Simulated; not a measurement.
# C6H20N4Si: a spread of methods and bases

Aim: run C6H20N4Si under a spread of inputs, and see what each costs and gives.

The runs use an electronic-structure code, Gaussian basis; the settings change from run to run.

**1. The geometry**

The structure was relaxed beforehand with PBE0-D4 in a triple-zeta def2 set.

SMILES `CN(C)[Si](N)(N(C)C)N(C)C`, 31 atoms, charge 0, spin multiplicity 1.

Atoms are counted from 1 here; the program's logs count them from 0.

Bond lengths: C1–N2 1.442 Å, C1–H12 1.091 Å, C1–H13 1.099 Å, C1–H14 1.101 Å, N2–C3 1.442 Å, N2–Si4 1.723 Å, C3–H15 1.099 Å, C3–H16 1.090 Å, C3–H17 1.101 Å, Si4–N5 1.725 Å, Si4–N6 1.724 Å, Si4–N9 1.723 Å, N5–H18 1.008 Å, N5–H19 1.008 Å, N6–C7 1.442 Å, N6–C8 1.442 Å, C7–H20 1.090 Å, C7–H21 1.099 Å and more. Angles: N2–C1–H12 110.8°, N2–C1–H13 111.2°, N2–C1–H14 111.8°, H12–C1–H13 107.9°, H12–C1–H14 107.9°, H13–C1–H14 107.1°, C1–N2–C3 112.2°, C1–N2–Si4 121.0°, C3–N2–Si4 123.2°, N2–C3–H15 111.0°, N2–C3–H16 110.8°, N2–C3–H17 111.8°, H15–C3–H16 108.4°, H15–C3–H17 107.0°, H16–C3–H17 107.7°, N2–Si4–N5 104.9°, N2–Si4–N6 105.2°, N2–Si4–N9 118.7° and more.

**2. BHLYP/def2-SVP**

Options: charge +1, multiplicity 2, relativity set to none.

in.yaml

```yaml
crystal:
  periodic: [false, false, false]
  atoms:
    - {symbol: C, position_ang: [-2.388108, -0.218442, -0.386792]}
    - {symbol: N, position_ang: [-1.230834, 0.356365, -1.027317]}
    - {symbol: C, position_ang: [-1.400850, 0.473924, -2.454506]}
    - {symbol: Si, position_ang: [0.312081, 0.332459, -0.260778]}
    - {symbol: N, position_ang: [1.324492, 1.294178, -1.273676]}
    - {symbol: N, position_ang: [0.021656, 0.852338, 1.357198]}
    - {symbol: C, position_ang: [-0.916043, 1.903551, 1.664778]}
    - {symbol: C, position_ang: [0.999836, 0.676291, 2.401819]}
    - {symbol: N, position_ang: [1.139237, -1.171615, -0.110276]}
    - {symbol: C, position_ang: [1.980575, -1.714349, -1.148300]}
    - {symbol: C, position_ang: [0.675466, -2.188471, 0.801264]}
    - {symbol: H, position_ang: [-2.220921, -0.331198, 0.685214]}
    - {symbol: H, position_ang: [-3.274524, 0.416470, -0.525033]}
    - {symbol: H, position_ang: [-2.632927, -1.210156, -0.796761]}
    - {symbol: H, position_ang: [-2.219975, 1.165055, -2.697675]}
    - {symbol: H, position_ang: [-0.489204, 0.843747, -2.922822]}
    - {symbol: H, position_ang: [-1.646562, -0.493630, -2.918756]}
    - {symbol: H, position_ang: [0.985717, 2.202760, -1.549022]}
    - {symbol: H, position_ang: [2.303572, 1.350037, -1.040422]}
    - {symbol: H, position_ang: [-1.603476, 2.061815, 0.833803]}
    - {symbol: H, position_ang: [-1.508623, 1.658001, 2.557107]}
    - {symbol: H, position_ang: [-0.406682, 2.858143, 1.868264]}
    - {symbol: H, position_ang: [1.734885, -0.077041, 2.118283]}
    - {symbol: H, position_ang: [0.525394, 0.355360, 3.339692]}
    - {symbol: H, position_ang: [1.540005, 1.611216, 2.616807]}
    - {symbol: H, position_ang: [1.475631, -2.517741, -1.706589]}
    - {symbol: H, position_ang: [2.260784, -0.940476, -1.862328]}
    - {symbol: H, position_ang: [2.899311, -2.144293, -0.725479]}
    - {symbol: H, position_ang: [0.124833, -2.986072, 0.279560]}
    - {symbol: H, position_ang: [1.516083, -2.665056, 1.324861]}
    - {symbol: H, position_ang: [0.011770, -1.760170, 1.553481]}
basis:
  gaussian: {orbitals: def2-SVP}
total_charge: 1
magnetization: {spin_polarized: true, initial_magnetization: 1}
hamiltonian: {xc: {name: BHLYP}, pseudopotentials: {relativity: none}}
```

Launch:

```console
$ dft run in.yaml --threads 11 --pin off --events-out ev --progress --plain --max-ram 120832MiB --backend cpu
```

Output:

```text
Functional definition: BHLYP
  name "BHLYP"
  cite "Becke, J. Chem. Phys. 98, 1372 (1993) doi:10.1063/1.464304"
  cite "Becke, Phys. Rev. A 38, 3098 (1988) doi:10.1103/PhysRevA.38.3098"
  cite "Lee, Yang & Parr, Phys. Rev. B 37, 785 (1988) doi:10.1103/PhysRevB.37.785"
  parameter a = 0.5
  exchange = (1 - a)*b88_x + a*exact_x
  correlation = lyp_c
2646 factors; integrals over basis functions are off by at most 1.4e-3 eV
mean field evaluation 1: about -20345.3120 eV, gradient 5.9e1 eV
mean field evaluation 2: about -20348.9004 eV, gradient 5.3e1 eV
mean field evaluation 4: about -20361.3668 eV, gradient 2.4e0 eV
mean field evaluation 8: about -20361.4080 eV, gradient 3.9e-1 eV
mean field evaluation 16: about -20361.4094 eV, gradient 2.4e-3 eV
mean field evaluation 32: about -20361.4094 eV, gradient 1.2e-5 eV
mean field -20361.40937956 eV, -748.2679932397 hartree, gradient 1.2e-5 eV, S^2 0.774632; 4 other end points of the search recorded, 0 dependent functions left out
reference -20361.40963613 eV, -748.2680026688 hartree; 49, 48 occupied and 209, 210 virtual orbitals, 2646 factors
Total energy: -20361.40963613 eV, -748.2680026688 hartree
```

Run time: 12 s. Hardware: 11 threads of AMD EPYC 7R13, shared host; peak memory 2.1 GiB.

⟨S²⟩ 0.775.

**3. LC-wPBE/aug-cc-pVTZ**

This run has density fitting with def2-universal-jkfit, the search for lower states set to off.

in.yaml: that of step 2 with these lines changed.

```diff
@@ -35,5 +35,4 @@
 basis:
-  gaussian: {orbitals: def2-SVP}
-total_charge: 1
-magnetization: {spin_polarized: true, initial_magnetization: 1}
-hamiltonian: {xc: {name: BHLYP}, pseudopotentials: {relativity: none}}
+  gaussian: {orbitals: aug-cc-pVTZ, fitting: {mean_field: def2-universal-jkfit}}
+hamiltonian: {xc: {name: LC-wPBE}}
+scf: {lower_state_search: off}
```

Launch:

```console
$ dft run in.yaml --threads 11 --pin off --events-out ev --progress --plain --max-ram 120832MiB --backend cuda --devices 0, --max-vram 75GiB
```

Output:

```text
Functional definition: LC-wPBE
  name "LC-wPBE"
  cite "Vydrov & Scuseria, J. Chem. Phys. 125, 234109 (2006) doi:10.1063/1.2409292"
  cite "Heyd & Scuseria, J. Chem. Phys. 120, 7274 (2004) doi:10.1063/1.1668634"
  cite "Ernzerhof & Perdew, J. Chem. Phys. 109, 3313 (1998) doi:10.1063/1.476928"
  cite "Perdew, Burke & Ernzerhof, Phys. Rev. Lett. 77, 3865 (1996) doi:10.1103/PhysRevLett.77.3865"
  parent pbe
  parameter omega = 0.4/bohr
  exchange = pbe_x_sr(omega) + exact_x_lr(omega)
  correlation = pbe_c
these checks for a lower state are left out or cut short: stability, starts, cluster_reference, orbital_swaps, neighbouring_geometries, increment
1246 factors; integrals over basis functions are off by at most 9.2e-1 eV
1246 factors; integrals over basis functions are off by at most 5.7e-4 eV
mean field evaluation 1: about -20367.0083 eV, gradient 9.1e1 eV
mean field evaluation 2: about -20372.7136 eV, gradient 7.5e1 eV
mean field evaluation 4: about -20383.6130 eV, gradient 3.6e0 eV
mean field evaluation 8: about -20383.6511 eV, gradient 2.8e-1 eV
mean field evaluation 16: about -20383.6512 eV, gradient 4.8e-5 eV
mean field -20383.65122812 eV, -749.0853660982 hartree, gradient 8.2e-6 eV, S^2 0.000000; 0 other end points of the search recorded, 0 dependent functions left out
reference -20383.65122813 eV, -749.0853660988 hartree; 49, 49 occupied and 921, 921 virtual orbitals, 1246 factors
Total energy: -20383.65122813 eV, -749.0853660988 hartree
Checks for a lower state left out: stability, starts, cluster_reference, orbital_swaps, neighbouring_geometries, increment
```

Wall time 2.9 s (1 × H100 with 11 threads of AMD EPYC 7R13, shared host); peak host memory 2.1 GiB.

**4. wB97M-V/x2c-TZVPPall**

in.yaml: that of step 3 with these lines changed.

```diff
@@ -35,4 +35,4 @@
 basis:
-  gaussian: {orbitals: aug-cc-pVTZ, fitting: {mean_field: def2-universal-jkfit}}
-hamiltonian: {xc: {name: LC-wPBE}}
-scf: {lower_state_search: off}
+  gaussian: {orbitals: x2c-TZVPPall}
+hamiltonian: {xc: {name: wB97M-V}}
+output: {forces: true}
```

Same command.

Output:

```text
Functional definition: wB97M-V
  name "wB97M-V"
  cite "Mardirossian & Head-Gordon, J. Chem. Phys. 144, 214110 (2016) doi:10.1063/1.4952647"
  cite "Becke, J. Chem. Phys. 107, 8554 (1997) doi:10.1063/1.475007"
  cite "Vydrov & Van Voorhis, J. Chem. Phys. 133, 244103 (2010) doi:10.1063/1.3521275"
  # Of w^i u^j: cxij and so on, Table III.
  parameter omega = 0.3/bohr
  parameter cx = 0.15
  parameter cx01 = 1.007
  parameter cx10 = 0.259
  parameter css00 = 0.443
  parameter css04 = -1.437
  parameter css10 = -4.535
  parameter css20 = -3.390
  parameter css43 = 4.278
  parameter cos00 = 1.000
  parameter cos10 = 1.358
  parameter cos20 = 2.924
  parameter cos21 = -8.812
  parameter cos60 = -1.390
  parameter cos61 = 9.142
  parameter b = 6.0
  parameter c = 0.01
  gx(w, u) = 1 - cx + cx01*u + cx10*w
  gss(w, u) = css00 + css04*u^4 + css10*w + css20*w^2 + css43*w^4*u^3
  gos(w, u) = cos00 + cos10*w + (cos20 + cos21*u)*w^2 + (cos60 + cos61*u)*w^6
  exchange = spin_sum(e_x_unif_sr(omega)*gx(b97_w, b97_u_x)) + cx*exact_x_sr(omega) + exact_x_lr(omega)
  correlation = spin_sum(e_c_pw_mod_same_spin*gss(b97_w, b97_u_same))
      + integral(e_c_pw_mod_opposite_spin*gos(b97_w_opposite, b97_u_opposite)) + vv10(b, c)
3182 factors; their error is unknown
820 factors; integrals over basis functions are off by at most 6.9e-6 eV
mean field evaluation 1: about -20394.1537 eV, gradient 8.6e1 eV
mean field evaluation 2: about -20398.2628 eV, gradient 7.4e1 eV
mean field evaluation 4: about -20409.3121 eV, gradient 3.2e0 eV
mean field evaluation 8: about -20409.3512 eV, gradient 2.2e-1 eV
mean field evaluation 16: about -20409.3131 eV, gradient 1.3e-2 eV
mean field -20409.31308607 eV, -750.0284219838 hartree, gradient 3.3e-5 eV, S^2 0.000000; 0 other end points of the search recorded, 0 dependent functions left out
the calculation of the forces begins
reference -20409.31316052 eV, -750.0284247198 hartree; 49, 49 occupied and 583, 583 virtual orbitals, 3182 factors
Total energy: -20409.31316052 eV, -750.0284247198 hartree
Relativity: scalar
Atom 0 at    -2.388108    -0.218442    -0.386792 Å, force    -0.251148    -0.125874     0.128785 eV/Å
Atom 1 at    -1.230834     0.356365    -1.027317 Å, force     0.199724     0.083653     0.115663 eV/Å
Atom 2 at    -1.400850     0.473924    -2.454506 Å, force    -0.040420     0.021467    -0.317420 eV/Å
Atom 3 at     0.312081     0.332459    -0.260778 Å, force    -0.024182    -0.025895     0.020056 eV/Å
Atom 4 at     1.324492     1.294178    -1.273676 Å, force     0.029969     0.034091    -0.020338 eV/Å
Atom 5 at     0.021656     0.852338     1.357198 Å, force    -0.018169    -0.146485    -0.195986 eV/Å
Atom 6 at    -0.916043     1.903551     1.664778 Å, force    -0.196261     0.228291     0.070888 eV/Å
Atom 7 at     0.999836     0.676291     2.401819 Å, force     0.208093    -0.030990     0.226415 eV/Å
Atom 8 at     1.139237    -1.171615    -0.110276 Å, force    -0.042904     0.240726     0.020809 eV/Å
Atom 9 at     1.980575    -1.714349    -1.148300 Å, force     0.183678    -0.124904    -0.230260 eV/Å
Atom 10 at     0.675466    -2.188471     0.801264 Å, force    -0.096715    -0.224322     0.188710 eV/Å
Atom 11 at    -2.220921    -0.331198     0.685214 Å, force    -0.017767     0.004129    -0.058459 eV/Å
Atom 12 at    -3.274524     0.416470    -0.525033 Å, force     0.067557    -0.043499     0.008811 eV/Å
Atom 13 at    -2.632927    -1.210156    -0.796761 Å, force     0.022252     0.073984     0.027385 eV/Å
Atom 14 at    -2.219975     1.165055    -2.697675 Å, force     0.062761    -0.054969     0.021393 eV/Å
Atom 15 at    -0.489204     0.843747    -2.922822 Å, force    -0.078877    -0.023683     0.023333 eV/Å
Atom 16 at    -1.646562    -0.493630    -2.918756 Å, force     0.016448     0.069821     0.039462 eV/Å
Atom 17 at     0.985717     2.202760    -1.549022 Å, force     0.011520     0.003017    -0.005168 eV/Å
Atom 18 at     2.303572     1.350037    -1.040422 Å, force     0.001645     0.009433    -0.008861 eV/Å
Atom 19 at    -1.603476     2.061815     0.833803 Å, force     0.036963    -0.002225     0.062021 eV/Å
Atom 20 at    -1.508623     1.658001     2.557107 Å, force     0.044906     0.014496    -0.065378 eV/Å
Atom 21 at    -0.406682     2.858143     1.868264 Å, force    -0.035353    -0.074235    -0.016155 eV/Å
Atom 22 at     1.734885    -0.077041     2.118283 Å, force    -0.043012     0.049059     0.031269 eV/Å
Atom 23 at     0.525394     0.355360     3.339692 Å, force     0.031398     0.023053    -0.070576 eV/Å
Atom 24 at     1.540005     1.611216     2.616807 Å, force    -0.043015    -0.069391    -0.019074 eV/Å
Atom 25 at     1.475631    -2.517741    -1.706589 Å, force     0.034037     0.058902     0.045744 eV/Å
Atom 26 at     2.260784    -0.940476    -1.862328 Å, force    -0.009100    -0.068543     0.050556 eV/Å
Atom 27 at     2.899311    -2.144293    -0.725479 Å, force    -0.073229     0.032914    -0.030779 eV/Å
Atom 28 at     0.124833    -2.986072     0.279560 Å, force     0.041464     0.061690     0.034289 eV/Å
Atom 29 at     1.516083    -2.665056     1.324861 Å, force    -0.059174     0.037962    -0.039688 eV/Å
Atom 30 at     0.011770    -1.760170     1.553481 Å, force     0.036912    -0.031674    -0.037447 eV/Å
Dipole moment:     0.060745     0.109380     0.024364 e Å
```

It took 4.8 s on 1 × H100 with 11 threads of AMD EPYC 7R13, shared host; peak host memory 2.1 GiB.

Largest force 0.321 eV/Å, dipole 0.61 D.

**5. PBE0/def2-mTZVPP**

This run has charge +1, multiplicity 2, D4 dispersion.

in.yaml: that of step 4 with these lines changed.

```diff
@@ -35,4 +35,5 @@
 basis:
-  gaussian: {orbitals: x2c-TZVPPall}
-hamiltonian: {xc: {name: wB97M-V}}
-output: {forces: true}
+  gaussian: {orbitals: def2-mTZVPP}
+total_charge: 1
+magnetization: {spin_polarized: true, initial_magnetization: 1}
+hamiltonian: {xc: {name: PBE0}, dispersion: d4}
```

The command is unchanged.

Output:

```text
Functional definition: PBE0
  name "PBE0"
  cite "Adamo & Barone, J. Chem. Phys. 110, 6158 (1999) doi:10.1063/1.478522"
  cite "Perdew, Burke & Ernzerhof, Phys. Rev. Lett. 77, 3865 (1996) doi:10.1103/PhysRevLett.77.3865"
  parent pbe
  parameter a = 0.25
  parameter kappa = 0.804
  parameter beta = 0.06672455060314922
  exchange = (1 - a)*pbe_x(kappa = kappa, mu = beta*pi^2/3) + a*exact_x
  correlation = pbe_c(beta = beta)
3138 factors; their error is unknown
mean field evaluation 1: about -20338.6883 eV, gradient 8.2e1 eV
mean field evaluation 2: about -20314.1307 eV, gradient 1.1e2 eV
mean field evaluation 4: about -20363.9256 eV, gradient 2.5e1 eV
mean field evaluation 8: about -20367.1626 eV, gradient 2.8e0 eV
mean field evaluation 16: about -20367.2477 eV, gradient 2.5e-2 eV
mean field evaluation 32: about -20367.2489 eV, gradient 1.3e-4 eV
mean field -20367.24891828 eV, -748.4825923297 hartree, gradient 6.6e-6 eV, S^2 0.761712; 3 other end points of the search recorded, 0 dependent functions left out
reference -20367.24895660 eV, -748.4825937377 hartree; 49, 48 occupied and 288, 289 virtual orbitals, 3138 factors
Total energy: -20368.02111696 eV, -748.5109701078 hartree
```

It took 4.9 s on 1 × H100 with 11 threads of AMD EPYC 7R13, shared host; peak host memory 2.1 GiB.

⟨S²⟩ 0.762.

**6. BHLYP/aug-cc-pVTZ**

Set apart from the defaults: charge -1, multiplicity 2, D3(BJ) with three-body dispersion, high accuracy.

in.yaml: that of step 5 with these lines changed.

```diff
@@ -35,5 +35,6 @@
 basis:
-  gaussian: {orbitals: def2-mTZVPP}
-total_charge: 1
+  gaussian: {orbitals: aug-cc-pVTZ}
+total_charge: -1
 magnetization: {spin_polarized: true, initial_magnetization: 1}
-hamiltonian: {xc: {name: PBE0}, dispersion: d4}
+hamiltonian: {xc: {name: BHLYP}, dispersion: d3bjatm}
+accuracy: high
```

Same command.

Output:

```text
Functional definition: BHLYP
  name "BHLYP"
  cite "Becke, J. Chem. Phys. 98, 1372 (1993) doi:10.1063/1.464304"
  cite "Becke, Phys. Rev. A 38, 3098 (1988) doi:10.1103/PhysRevA.38.3098"
  cite "Lee, Yang & Parr, Phys. Rev. B 37, 785 (1988) doi:10.1103/PhysRevB.37.785"
  parameter a = 0.5
  exchange = (1 - a)*b88_x + a*exact_x
  correlation = lyp_c
14356 factors; integrals over basis functions are off by at most 2.1e-8 eV
mean field evaluation 1: about -20367.5929 eV, gradient 6.1e1 eV
mean field evaluation 2: about -20367.5442 eV, gradient 6.2e1 eV
mean field evaluation 4: about -20385.0528 eV, gradient 3.4e0 eV
mean field evaluation 8: about -20385.3105 eV, gradient 2.4e-1 eV
mean field evaluation 16: about -20385.3117 eV, gradient 7.2e-3 eV
mean field evaluation 32: about -20385.3117 eV, gradient 9.5e-5 eV
mean field evaluation 64: about -20385.2436 eV, gradient 4.2e-1 eV
mean field evaluation 96: about -20384.8382 eV, gradient 8.1e-1 eV
mean field -20385.31171989 eV, -749.1463880453 hartree, gradient 9.2e-8 eV, S^2 0.750035; 10 other end points of the search recorded, 0 dependent functions left out
reference -20385.31174696 eV, -749.1463890401 hartree; 50, 49 occupied and 920, 921 virtual orbitals, 14356 factors
Total energy: -20386.52323737 eV, -749.1909104917 hartree
```

Wall time 69 s (1 × H100 with 11 threads of AMD EPYC 7R13, shared host); peak host memory 4.3 GiB.

⟨S²⟩ 0.750.

**7. RPA/def2-SVP**

Options: atoms shaken by 0.15 Å, correlated electrons set to outside_noble_gas, the search for lower states set to full.

in.yaml

```yaml
crystal:
  periodic: [false, false, false]
  atoms:
    - {symbol: C, position_ang: [-2.171869, -0.168189, -0.351564]}
    - {symbol: N, position_ang: [-1.407832, 0.375803, -1.157054]}
    - {symbol: C, position_ang: [-1.411199, 0.498508, -2.325083]}
    - {symbol: Si, position_ang: [0.555637, 0.273989, -0.226919]}
    - {symbol: N, position_ang: [1.092340, 1.452147, -1.169312]}
    - {symbol: N, position_ang: [0.038694, 0.575430, 1.348623]}
    - {symbol: C, position_ang: [-0.807939, 1.989768, 1.547223]}
    - {symbol: C, position_ang: [0.838867, 0.516265, 2.503886]}
    - {symbol: N, position_ang: [0.978312, -1.102771, -0.357748]}
    - {symbol: C, position_ang: [1.923356, -1.971248, -1.329947]}
    - {symbol: C, position_ang: [0.665160, -2.158300, 0.811784]}
    - {symbol: H, position_ang: [-2.308330, -0.064266, 0.511569]}
    - {symbol: H, position_ang: [-3.361272, 0.345280, -0.589649]}
    - {symbol: H, position_ang: [-2.498315, -1.377516, -0.800610]}
    - {symbol: H, position_ang: [-2.250840, 1.181295, -2.811513]}
    - {symbol: H, position_ang: [-0.721054, 0.843467, -3.141411]}
    - {symbol: H, position_ang: [-1.659587, -0.530423, -3.104186]}
    - {symbol: H, position_ang: [1.390583, 2.444435, -1.505362]}
    - {symbol: H, position_ang: [2.249757, 1.154845, -0.958619]}
    - {symbol: H, position_ang: [-1.512560, 1.905465, 0.619804]}
    - {symbol: H, position_ang: [-1.347753, 1.723367, 2.443593]}
    - {symbol: H, position_ang: [-0.432351, 2.884332, 1.822523]}
    - {symbol: H, position_ang: [1.640906, -0.097518, 2.045192]}
    - {symbol: H, position_ang: [0.470643, 0.157295, 3.350777]}
    - {symbol: H, position_ang: [1.568702, 1.623868, 2.942234]}
    - {symbol: H, position_ang: [1.411272, -2.437284, -1.655064]}
    - {symbol: H, position_ang: [2.271296, -1.149758, -1.915172]}
    - {symbol: H, position_ang: [2.707379, -2.076091, -0.893485]}
    - {symbol: H, position_ang: [0.055567, -3.311748, 0.236993]}
    - {symbol: H, position_ang: [1.509809, -2.581758, 1.208954]}
    - {symbol: H, position_ang: [0.025979, -1.555481, 1.613812]}
basis:
  gaussian: {orbitals: def2-SVP}
hamiltonian: {xc: {name: HF}}
correlation: {method: rpa, electrons: outside_noble_gas}
scf: {lower_state_search: full}
```

Launch:

```console
$ dft run in.yaml --threads 11 --pin off --events-out ev --progress --plain --max-ram 120832MiB --backend cpu
```

Output:

```text
Functional definition: HF
  name "HF"
  cite "Fock, Z. Phys. 61, 126 (1930) doi:10.1007/BF01340294"
  parent pbe
  exchange = exact_x
  correlation = 0
2648 factors; integrals over basis functions are off by at most 1.3e-3 eV
mean field evaluation 1: about -20247.4211 eV, gradient 5.5e1 eV
mean field evaluation 2: about -20247.4311 eV, gradient 5.5e1 eV
mean field evaluation 4: about -20255.5903 eV, gradient 7.6e0 eV
mean field evaluation 8: about -20255.7704 eV, gradient 1.6e-1 eV
mean field -20255.77052918 eV, -744.3858370931 hartree, gradient 2.1e-6 eV, S^2 0.000000; 0 other end points of the search recorded, 0 dependent functions left out
15 core orbitals not correlated: weight in the atoms' cores, before any rotation towards them, 1.000 or more for the frozen orbitals, at most 0.000 for the correlated occupied ones
reference -20255.77052918 eV, -744.3858370931 hartree; 34, 34 occupied and 209, 209 virtual orbitals, 2648 factors
Total energy: -20309.02050435 eV, -746.3427375863 hartree
```

Run time: 4.2 s. Hardware: 11 threads of AMD EPYC 7R13, shared host; peak memory 2.1 GiB.

(Continued in part 2 of 2.)
